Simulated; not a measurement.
# O on a Si(100) slab cut from the P6_3/mmc phase: a line through an energy map, part 3 of 4

Aim: follow the energy of O on a Si(100) slab cut from the P6_3/mmc phase (8 atoms of substrate and one adsorbate in a 1 × 1 cell) along one coordinate, position of O9 along the second surface vector, from above Si7, with the other held at position of O9 along the first surface vector, from above Si7 = 0.167.

DFT PBE, scalar-relativistic, plane waves, PAW. The steps go on from the part before.

## Step 5: Point (1/6, 2/6) of the map's two axes

input.yaml

```yaml
crystal:
  lattice:
    - [3.8510821816, 0.0, 0.0]
    - [0.0, 6.3646812169, 0.0]
    - [0.0, 0.0, 19.7525434844]
  atoms:
    - { symbol: Si, position: [0.0, 0.9370679252, 0.2025055661] }
    - { symbol: Si, position: [0.0, 0.5629320748, 0.2025055661] }
    - { symbol: Si, position: [0.5, 0.4370679252, 0.2587875162] }
    - { symbol: Si, position: [0.5, 0.0629320748, 0.2587875162] }
    - { symbol: Si, position: [0.5, 0.9333044677, 0.3720589469] }
    - { symbol: Si, position: [0.5, 0.5666955323, 0.3720589469] }
    - { symbol: Si, position: [0.0, 0.4259907537, 0.4177964975] }
    - { symbol: Si, position: [0.0, 0.0740092463, 0.4177964975] }
    - { symbol: O, position: [0.1666666667, 0.7593240871, 0.4390595819], spin: 2.0 }
basis:
  ecutwfc: 420
kpoints:
  mp_grid: { grid: [7, 4, 1] }
hamiltonian:
  xc: pbe
  pseudopotentials: { kind: paw, paw: { folder: soft_1 } }
scf:
  occupations: { method: gaussian, width: 0.05 }
output:
  forces: true
  eigenvalues: true
  populations: true
magnetization:
  spin_polarized: true
relax:
  adjacent_minimum: "off"
  f_tol: 0.025
  max_steps: 16
  constraints: [{ sites: [0, 1, 2, 3, 4, 5, 6, 7] }, { sites: [8], fix: xy }]
efield:
  axis: 3
  dipole_correction: true
  ramp_width: 0.04
```

Launch:

```console
$ dft run input.yaml --threads 2 --pin off --max-ram 6144MiB --backend cpu --events-out ev --progress --plain --runs-dir out
```

The program printed:

```text
[... 83 lines left out ...]
SCF 2 converged in 6 iterations: F = -5647.964575 eV  dr2 = 4.05e-11
relax step   2: F+E_penalty+E_count = -5647.96457490 eV  Δ(F+E_penalty+E_count) = -9.726e-9 eV  max|allowed force component| = 1.831e-2 eV/Å  Δτ_max = 0.0000 Å  (6 SCF iters, accepted)
SCF converged after 6 iterations
Stability not checked: this state was not tested for a lower state beside it, because the mixer in use, unlike msr1, does not test its closes by its own steps (another_mixer; see scf.mixing.algorithm and scf.lower_state_search)
Magnetization: -0.0021 μB (18.9990 up, 19.0010 down)
Absolute magnetization: 0.5068 μB (∫|ρ↑−ρ↓|, with the PAW one-centre terms)
Spin contamination: 0.1379 ħ² per cell (⟨S²⟩ above its minimum at these occupations)
Per-site moments (μB) at R_I (Å): [(-0.06602433152536287, 0.9748753802958332), (0.06631195958737136, 0.9748753802958332), (-3.9784652464708256e-5, 0.9748753802958332), (2.9246966459520354e-5, 0.9748753802958332), (-0.004230436856305519, 0.8871650655077425), (0.005062486783819649, 0.9133376613199431), (-0.002193919072712203, 0.9241031616485331), (0.0004338170868396444, 0.8847003523936742), (0.001773884604545465, 0.8847003523936742)]
Free energy (F): -5647.964575 eV
Harris-Foulkes:  -5647.964575 eV  (|F-HF|=3.18e-11)
Internal energy: -5647.963557 eV  (E = F + TS)
E sigma→0 (E₀):  -5647.964066 eV
Entropy (-TS):   -0.001018 eV (-0.113 meV/atom)
Fermi energy:    -1.042536 eV
Dipole field:    D = -0.002963 V/Å  (p = -0.007927 e·Å, saw-weighted, corrected)
Work function:   Φ+ = 4.8873 eV   Φ− = 4.8287 eV
Levels:          The Fermi level and band energies are counted from a zero that moves with the ramp; work functions are not
--- Per-component energies (eV) ---
  E_band       = -244.655033
  E_kinetic    = 484.172467
  E_local      = -8624.247230  (includes V_loc(G=0)·N_el)
  E_nonlocal   = 232.962217
  E_hartree    = 4090.762668
  E_xc         = -518.487807
  E_vxc        = -466.645661  (∫ρ·V_xc dr)
  E_paw        = -4251.953649  (= ΣΔE_a)
  E_vpaw       = -52.449811  (= ΣTr[D̂ρ^β])
  E_aug_tail   = 0.001041  (compensation charges beyond the density's cutoff)
  E_efield     = 0.000012  (sawtooth field / dipole correction)
  E_vefield    = 0.026581  (∫n·V_field dr)
  E_ewald      = 2938.826725
  E_smearing   = -0.001018  (= −TS)
  E_closure    = 0.000000  (closes the sum)
  Σ components = -5647.964575   (vs F -5647.964575, Δ=0.00e0)
--- Forces (eV/Å), atoms counted from 1 ---
  atom   1  Si    -0.05636813    -0.81921961     0.62593982
  atom   2  Si    -0.04150150     0.81377992     0.63218140
  atom   3  Si    -0.02605570     0.03712784    -0.87680377
  atom   4  Si    -0.04166812    -0.06334329    -0.88464245
  atom   5  Si    -0.21295485    -0.28976178    -0.06424060
  atom   6  Si    -0.06075655     0.04507379    -0.18167651
  atom   7  Si     0.27207650     1.95261110     0.35999161
  atom   8  Si     0.19413307    -2.33656617     0.40755876
  atom   9  O     -0.02690454     0.66029828    -0.01830522
  max |Σ_I F_I| component: 3.03e-6 eV/Å
--- Band table (eV; the first three rows and the last of 30) ---
  k-point 0 ↑: bands = ["-19.4322", "-12.2574", "-11.0388", "-10.6910", "-9.1756", "-8.5403", "-7.6640", "-5.8728", "-5.3905", "-4.6158", "-4.0346", "-3.6348", "-3.4389", "-2.9460", "-2.2507", "-1.8368", "-1.7702", "-1.7344", "-1.1159", "-0.4383", "-0.3046", "0.5821", "1.0457", "1.4622", "1.7547", "2.0938", "2.4054", "2.4565", "2.7436"]
[... 3 lines left out ...]
--- Relaxed structure (2 steps of the walk, 2 accepted, 0 SCFs on fresh bases) ---
  F+E_penalty+E_count = -5647.96457490 eV   max|allowed force component| = 1.831e-2 eV/Å
  atoms:
    - { symbol: Si, position: [0.0, 0.9370679252, 0.2025055661] }
    - { symbol: Si, position: [0.0, 0.5629320748, 0.2025055661] }
    - { symbol: Si, position: [0.5, 0.43706792520000004, 0.2587875162] }
    - { symbol: Si, position: [0.5, 0.0629320748, 0.2587875162] }
    - { symbol: Si, position: [0.5, 0.9333044677, 0.3720589469] }
    - { symbol: Si, position: [0.5, 0.5666955323, 0.3720589469] }
    - { symbol: Si, position: [0.0, 0.42599075370000006, 0.4177964975] }
    - { symbol: Si, position: [0.0, 0.0740092463, 0.4177964975] }
    - { symbol: O, position: [0.1666666667, 0.7593240871, 0.43905958189999994] }
--- Löwdin populations: 9 sites ---
  site symbol       q [e]    m [muB]
     0     Si      3.9694    -0.2221
     1     Si      3.9707     0.2230
     2     Si      3.9453    -0.0092
     3     Si      3.9475     0.0092
     4     Si      3.7316    -0.0123
     5     Si      3.7569     0.0137
     6     Si      3.7600    -0.0099
     7     Si      3.7125     0.0036
     8      O      6.6638     0.0021
  spilling = 0.014272 (of n_electrons = 38.000000)
```

Run time: 37 s. Hardware: 2 threads of AMD EPYC 9B45 (Zen 5), shared host; peak memory 0.85 GiB.

The relaxation lowered the energy by 0.000 eV over 2 steps; the largest move was 0.00 Å.

Read from this run: work function 4.89 eV (top face), 4.83 eV (bottom face); gap on the mesh 0.10 eV, too small against the smearing to count; dipole along +c -0.008 e·Å per cell.

## Step 6: The run at (1/6, 3/6) of the map's two axes

Changes to input.yaml since step 5:

```diff
@@ -14,3 +14,3 @@
     - { symbol: Si, position: [0.0, 0.0740092463, 0.4177964975] }
-    - { symbol: O, position: [0.1666666667, 0.7593240871, 0.4390595819], spin: 2.0 }
+    - { symbol: O, position: [0.1666666667, 0.9259907537, 0.4760720306], spin: 2.0 }
 basis:
```

Launch:

```console
$ dft run input.yaml --threads 2 --pin off --max-ram 6144MiB --backend cpu --events-out ev --progress --plain --runs-dir out
```

The program printed:

```text
[... 116 lines left out ...]
SCF 4 converged in 8 iterations: F = -5649.202268 eV  dr2 = 2.55e-12
relax step   4: F+E_penalty+E_count = -5649.20226767 eV  Δ(F+E_penalty+E_count) = -2.975e-8 eV  max|allowed force component| = 1.781e-2 eV/Å  Δτ_max = 0.0000 Å  (8 SCF iters, accepted)
SCF converged after 8 iterations
Stability not checked: this state was not tested for a lower state beside it, because the mixer in use, unlike msr1, does not test its closes by its own steps (another_mixer; see scf.mixing.algorithm and scf.lower_state_search)
Magnetization: 0.0000 μB (19.0000 up, 19.0000 down)
Absolute magnetization: 0.0004 μB (∫|ρ↑−ρ↓|, with the PAW one-centre terms)
Spin contamination: 0.0000 ħ² per cell (⟨S²⟩ above its minimum at these occupations)
Per-site moments (μB) at R_I (Å): [(1.5856152420222292e-5, 0.9748753802958332), (-3.891397123460347e-5, 0.9748753802958332), (2.4424206585981555e-6, 0.9748753802958332), (-1.8346659636751821e-6, 0.9748753802958332), (4.020135663444193e-8, 0.9519632596244569), (-3.7342225369878803e-6, 0.9519632596244569), (3.867105489120363e-5, 0.9241031616485331), (3.19526164003497e-7, 0.6566450295075072), (-1.5160143369091735e-5, 0.6566450295075072)]
Free energy (F): -5649.202268 eV
Harris-Foulkes:  -5649.202268 eV  (|F-HF|=7.73e-11)
Internal energy: -5649.197798 eV  (E = F + TS)
E sigma→0 (E₀):  -5649.200033 eV
Entropy (-TS):   -0.004470 eV (-0.497 meV/atom)
Fermi energy:    -1.499446 eV
Dipole field:    D = -0.066659 V/Å  (p = -0.178352 e·Å, saw-weighted, corrected)
Work function:   Φ+ = 6.1192 eV   Φ− = 4.8025 eV
Levels:          The Fermi level and band energies are counted from a zero that moves with the ramp; work functions are not
--- Per-component energies (eV) ---
  E_band       = -255.684991
  E_kinetic    = 487.283119
  E_local      = -8130.233725  (includes V_loc(G=0)·N_el)
  E_nonlocal   = 234.652928
  E_hartree    = 3836.914883
  E_xc         = -519.028748
  E_vxc        = -467.230186  (∫ρ·V_xc dr)
  E_paw        = -4253.305268  (= ΣΔE_a)
  E_vpaw       = -53.947786  (= ΣTr[D̂ρ^β])
  E_aug_tail   = 0.001062  (compensation charges beyond the density's cutoff)
  E_efield     = 0.005944  (sawtooth field / dipole correction)
  E_vefield    = -0.040123  (∫n·V_field dr)
  E_ewald      = 2694.512006
  E_smearing   = -0.004470  (= −TS)
  E_closure    = 0.000000  (closes the sum)
  Σ components = -5649.202268   (vs F -5649.202268, Δ=0.00e0)
--- Forces (eV/Å), atoms counted from 1 ---
  atom   1  Si    -0.21645623    -0.58824828     0.71974412
  atom   2  Si     0.09101133     0.53580214     0.41445770
  atom   3  Si    -0.05235186    -0.05527234    -0.74010800
  atom   4  Si     0.05875618     0.00604210    -0.77486050
  atom   5  Si     0.11057758    -0.25557235    -0.21864293
  atom   6  Si    -0.02504057     0.14236899     0.01719214
  atom   7  Si     0.04513655     1.00042262     0.08838085
  atom   8  Si    -0.81482616    -0.42587707     0.47602701
  atom   9  O      0.80319340    -0.35966582     0.01780964
  max |Σ_I F_I| component: 2.10e-7 eV/Å
--- Band table (eV; the first three rows and the last of 30) ---
  k-point 0 ↑: bands = ["-19.6531", "-12.8151", "-11.5438", "-10.5186", "-9.1818", "-8.7322", "-8.1840", "-5.6914", "-5.5847", "-4.9191", "-4.4358", "-3.9885", "-3.5800", "-3.3754", "-2.9526", "-2.2755", "-2.1687", "-1.7594", "-1.2629", "-1.0310", "-0.2420", "0.2269", "0.5028", "1.3136", "1.6424", "1.7623", "1.9740", "2.1366", "2.4219"]
[... 3 lines left out ...]
--- Relaxed structure (4 steps of the walk, 4 accepted, 0 SCFs on fresh bases) ---
  F+E_penalty+E_count = -5649.20226767 eV   max|allowed force component| = 1.781e-2 eV/Å
  atoms:
    - { symbol: Si, position: [0.0, 0.9370679252, 0.2025055661] }
    - { symbol: Si, position: [0.0, 0.5629320748, 0.2025055661] }
    - { symbol: Si, position: [0.5, 0.43706792520000004, 0.2587875162] }
    - { symbol: Si, position: [0.5, 0.0629320748, 0.2587875162] }
    - { symbol: Si, position: [0.5, 0.9333044677, 0.3720589469] }
    - { symbol: Si, position: [0.5, 0.5666955323, 0.3720589469] }
    - { symbol: Si, position: [0.0, 0.42599075370000006, 0.4177964975] }
    - { symbol: Si, position: [0.0, 0.0740092463, 0.4177964975] }
    - { symbol: O, position: [0.1666666667, 0.9259907537000001, 0.47404735227893247] }
--- Löwdin populations: 9 sites ---
  site symbol       q [e]    m [muB]
     0     Si      3.9440     0.0001
     1     Si      3.9923    -0.0001
     2     Si      3.9332     0.0000
     3     Si      3.9600    -0.0000
     4     Si      3.8497     0.0000
     5     Si      3.9079    -0.0000
     6     Si      3.8680     0.0001
     7     Si      3.3109     0.0000
     8      O      6.6772    -0.0000
  spilling = 0.014655 (of n_electrons = 38.000000)
```

Run time: 44 s. Hardware: 2 threads of AMD EPYC 9B45 (Zen 5), shared host; peak memory 0.86 GiB.

Over 4 steps the energy fell by 0.014 eV, and no atom moved more than 0.04 Å.

This gives work function 6.12 eV (top face), 4.80 eV (bottom face); dipole along +c -0.178 e·Å per cell.

## Step 7: Grid point (1/6, 4/6) of the map's two axes

Changes to input.yaml since step 6:

```diff
@@ -14,3 +14,3 @@
     - { symbol: Si, position: [0.0, 0.0740092463, 0.4177964975] }
-    - { symbol: O, position: [0.1666666667, 0.9259907537, 0.4760720306], spin: 2.0 }
+    - { symbol: O, position: [0.1666666667, 1.0926574204, 0.4925523773], spin: 2.0 }
 basis:
```

Launch:

```console
$ dft run input.yaml --threads 2 --pin off --max-ram 6144MiB --backend cpu --events-out ev --progress --plain --runs-dir out
```

The program printed:

```text
[... 73 lines left out ...]
SCF 2 converged in 6 iterations: F = -5648.883027 eV  dr2 = 3.19e-11
relax step   2: F+E_penalty+E_count = -5648.88302705 eV  Δ(F+E_penalty+E_count) = -9.056e-8 eV  max|allowed force component| = 6.315e-3 eV/Å  Δτ_max = 0.0000 Å  (6 SCF iters, accepted)
SCF converged after 6 iterations
Magnetization: 0.1327 μB (19.0664 up, 18.9336 down)
Absolute magnetization: 0.1868 μB (∫|ρ↑−ρ↓|, with the PAW one-centre terms)
Spin contamination: 0.0094 ħ² per cell (⟨S²⟩ above its minimum at these occupations)
Per-site moments (μB) at R_I (Å): [(0.03643718625668808, 0.9748753802958332), (-0.0020745788812400307, 0.9748753802958332), (0.0001509168678113933, 0.9748753802958332), (0.0022783078236211516, 0.9748753802958332), (0.003927304765727428, 0.9519632596244569), (-0.0009359683997204627, 0.9519632596244569), (0.003054681584215292, 0.9241031616485331), (0.0005495788176131935, 0.6659617786489193), (0.009962763414852582, 0.6659617786489193)]
Free energy (F): -5648.883027 eV
Harris-Foulkes:  -5648.883027 eV  (|F-HF|=1.16e-10)
Internal energy: -5648.878707 eV  (E = F + TS)
E sigma→0 (E₀):  -5648.880867 eV
Entropy (-TS):   -0.004320 eV (-0.480 meV/atom)
Fermi energy:    -1.809171 eV
Dipole field:    D = -0.100926 V/Å  (p = -0.270037 e·Å, saw-weighted, corrected)
Work function:   Φ+ = 6.8861 eV   Φ− = 4.8926 eV
Levels:          The Fermi level and band energies are counted from a zero that moves with the ramp; work functions are not
--- Per-component energies (eV) ---
  E_band       = -260.821215
  E_kinetic    = 485.844433
  E_local      = -7847.907029  (includes V_loc(G=0)·N_el)
  E_nonlocal   = 234.599840
  E_hartree    = 3693.656868
  E_xc         = -518.585667
  E_vxc        = -466.621236  (∫ρ·V_xc dr)
  E_paw        = -4253.025295  (= ΣΔE_a)
  E_vpaw       = -53.597728  (= ΣTr[D̂ρ^β])
  E_aug_tail   = 0.001059  (compensation charges beyond the density's cutoff)
  E_efield     = 0.013627  (sawtooth field / dipole correction)
  E_vefield    = -0.454383  (∫n·V_field dr)
  E_ewald      = 2556.523456
  E_smearing   = -0.004320  (= −TS)
  E_closure    = 0.000000  (closes the sum)
  Σ components = -5648.883027   (vs F -5648.883027, Δ=0.00e0)
--- Forces (eV/Å), atoms counted from 1 ---
  atom   1  Si    -0.03592947    -0.75140174     0.64493485
  atom   2  Si     0.06548916     0.61916123     0.35367246
  atom   3  Si     0.01929069    -0.03480787    -0.64231524
  atom   4  Si     0.06225543    -0.05901646    -0.41135943
  atom   5  Si    -0.04275344    -0.27906969    -0.82426696
  atom   6  Si    -0.12890260     0.30230100     0.32993885
  atom   7  Si     0.10849856     0.26295492    -0.23290400
  atom   8  Si     0.44349561    -0.43113215     0.77598775
  atom   9  O     -0.49144425     0.37101265     0.00631498
  max |Σ_I F_I| component: 3.24e-6 eV/Å
--- Band table (eV; the first three rows and the last of 30) ---
  k-point 0 ↑: bands = ["-19.3137", "-13.0856", "-11.8116", "-10.8168", "-9.5191", "-8.6176", "-8.4649", "-5.8958", "-5.7018", "-4.7820", "-4.5989", "-4.1273", "-3.6763", "-3.2966", "-3.1262", "-2.5706", "-2.2976", "-1.7073", "-1.4950", "-1.3500", "-0.6925", "-0.0901", "0.0611", "1.0578", "1.3642", "1.5924", "1.6790", "1.8698", "2.1094"]
[... 3 lines left out ...]
--- Relaxed structure (2 steps of the walk, 2 accepted, 0 SCFs on fresh bases) ---
  F+E_penalty+E_count = -5648.88302705 eV   max|allowed force component| = 6.315e-3 eV/Å
  atoms:
    - { symbol: Si, position: [0.0, 0.9370679252, 0.2025055661] }
    - { symbol: Si, position: [0.0, 0.5629320748, 0.2025055661] }
    - { symbol: Si, position: [0.5, 0.43706792520000004, 0.2587875162] }
    - { symbol: Si, position: [0.5, 0.0629320748, 0.2587875162] }
    - { symbol: Si, position: [0.5, 0.9333044677, 0.3720589469] }
    - { symbol: Si, position: [0.5, 0.5666955323, 0.3720589469] }
    - { symbol: Si, position: [0.0, 0.42599075370000006, 0.4177964975] }
    - { symbol: Si, position: [0.0, 0.0740092463, 0.4177964975] }
    - { symbol: O, position: [0.1666666667, 1.0926574204, 0.49255237729999995] }
--- Löwdin populations: 9 sites ---
  site symbol       q [e]    m [muB]
     0     Si      3.9443     0.1112
     1     Si      4.0071    -0.0155
     2     Si      3.9163     0.0026
     3     Si      3.9454     0.0011
     4     Si      3.9831     0.0067
     5     Si      3.9318    -0.0020
     6     Si      3.7649     0.0096
     7     Si      3.3173     0.0031
     8      O      6.6417     0.0142
  spilling = 0.014423 (of n_electrons = 38.000000)
```

Run time: 25 s. Hardware: 2 threads of AMD EPYC 9B45 (Zen 5), shared host; peak memory 0.85 GiB.

Over 2 steps the energy fell by 0.000 eV, and no atom moved more than 0.00 Å.

From the log: work function 6.89 eV (top face), 4.89 eV (bottom face); dipole along +c -0.270 e·Å per cell.

## Step 8: Changed: ecutrho_ratio 12

Changes to input.yaml since step 7:

```diff
@@ -17,2 +17,3 @@
   ecutwfc: 420
+  ecutrho_ratio: 12
 kpoints:
@@ -27,10 +28,4 @@
   eigenvalues: true
-  populations: true
 magnetization:
   spin_polarized: true
-relax:
-  adjacent_minimum: "off"
-  f_tol: 0.025
-  max_steps: 16
-  constraints: [{ sites: [0, 1, 2, 3, 4, 5, 6, 7] }, { sites: [8], fix: xy }]
 efield:
```

Launch:

```console
$ dft run input.yaml --threads 2 --pin off --max-ram 6144MiB --backend cpu --events-out ev --progress --plain --runs-dir out
```

The program printed, shortened:

```text
Warning: RAYON_NUM_THREADS=2 ignored (pool sized by the plan → 2); use --threads N
[...]
Pseudopotentials: kind: paw
Pseudopotential: Si, paw, valence charge 4, recommended cutoff 420 eV (normal), <dir>
Pseudopotential: O, paw, valence charge 6, recommended cutoff 420 eV (normal), <dir>
Functional definition: PBE
[...]
Crystal: 9 atoms, lattice volume = 484.153 Å³
[...]
  atom   1  Si    -0.03592953    -0.75140384     0.64493297
  atom   2  Si     0.06548860     0.61916414     0.35367479
  atom   3  Si     0.01929147    -0.03480724    -0.64231617
  atom   4  Si     0.06225576    -0.05901707    -0.41136069
  atom   5  Si    -0.04275010    -0.27907433    -0.82426854
  atom   6  Si    -0.12890166     0.30230319     0.32993728
  atom   7  Si     0.10849670     0.26295811    -0.23290515
  atom   8  Si     0.44349463    -0.43113173     0.77599395
[...]
--- Band table (eV; the first three rows and the last of 30) ---
[...]
```

Wall time 22 s (2 threads of AMD EPYC 9B45 (Zen 5), shared host); peak memory 1.6 GiB.

```csv
run,ending,energy change,gap (eV),abs. moment (μB),force (eV/Å),cycles,time
step 7,converged,0,0.00,0.19,0.99,-,25 s
variant,converged,0.0 meV/atom,0.00,0.19,0.99,26,22 s
```

Changing the numerical grids hardly moves the energy: 0.0 meV/atom.

[end of part 3 of 4]
